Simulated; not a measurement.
What does this script print? It uses an electronic-structure code, Python API.

Input file `mg3zr.extxyz`:
```text
4
Lattice="0.0 3.52558 3.52558 3.52558 0.0 3.52558 3.52558 3.52558 0.0" Properties=species:S:1:pos:R:3 pbc="T T T"
Mg    0.00000000    0.00000000    0.00000000
Mg    1.76279000    1.76279000    1.76279000
Mg    5.28837000    5.28837000    5.28837000
Zr    3.52558000    3.52558000    3.52558000
```

`mg3zr_robust.py`
```python
"""Stop the SCF of Mg3Zr from a callback once the residual is small."""

import dft as az

cell = az.Crystal.from_extxyz("mg3zr.extxyz")

calc = (
    cell.calculation()
    .functional("pbesol")
    .kpoints(5, 5, 5)
    .occupations("fermi_dirac", width=0.1)
    .scf(tolerance=1e-08)
)

token = az.CancelToken()


def watch(event):
    if event["event"] == "scf_iter":
        row = event["data"]
        print(f"iteration {row['iter']:2d}  Harris-Foulkes {row['harris_foulkes_ev']:.5f} eV  residual {row['dr2_ev']:.2e} eV")
        if row["dr2_ev"] < 1e-2:
            token.cancel()


try:
    calc.session().plan().execute(on_event=watch, cancel=token)
    print("finished before the stop was seen")
except az.CancelledError:
    print("stopped by the token")
```

Running `python mg3zr_robust.py` prints:
```text
DeckWarning: basis.ecutwfc = 420 eV, auto-derived from the records' recommended cutoffs: set by Mg (normal level)
iteration  1  Harris-Foulkes -9864.32802 eV  residual 3.10e-03 eV
stopped by the token
```
(Warnings from the package without file and line.)

Notes:
- Absolute energies stand on the zero of these potentials, so only differences at equal settings mean something. A total without «per atom» is that of the cell as typed.
- This cell is a computed structure, which may not be the phase found in nature.
- It ran for 1.2 s on 1 thread of Intel(R) Xeon(R) 6975P-C (Granite Rapids) (shared host), peak memory 0.37 GiB.

(Lines on the test bed's own set-up are left out of the output.)
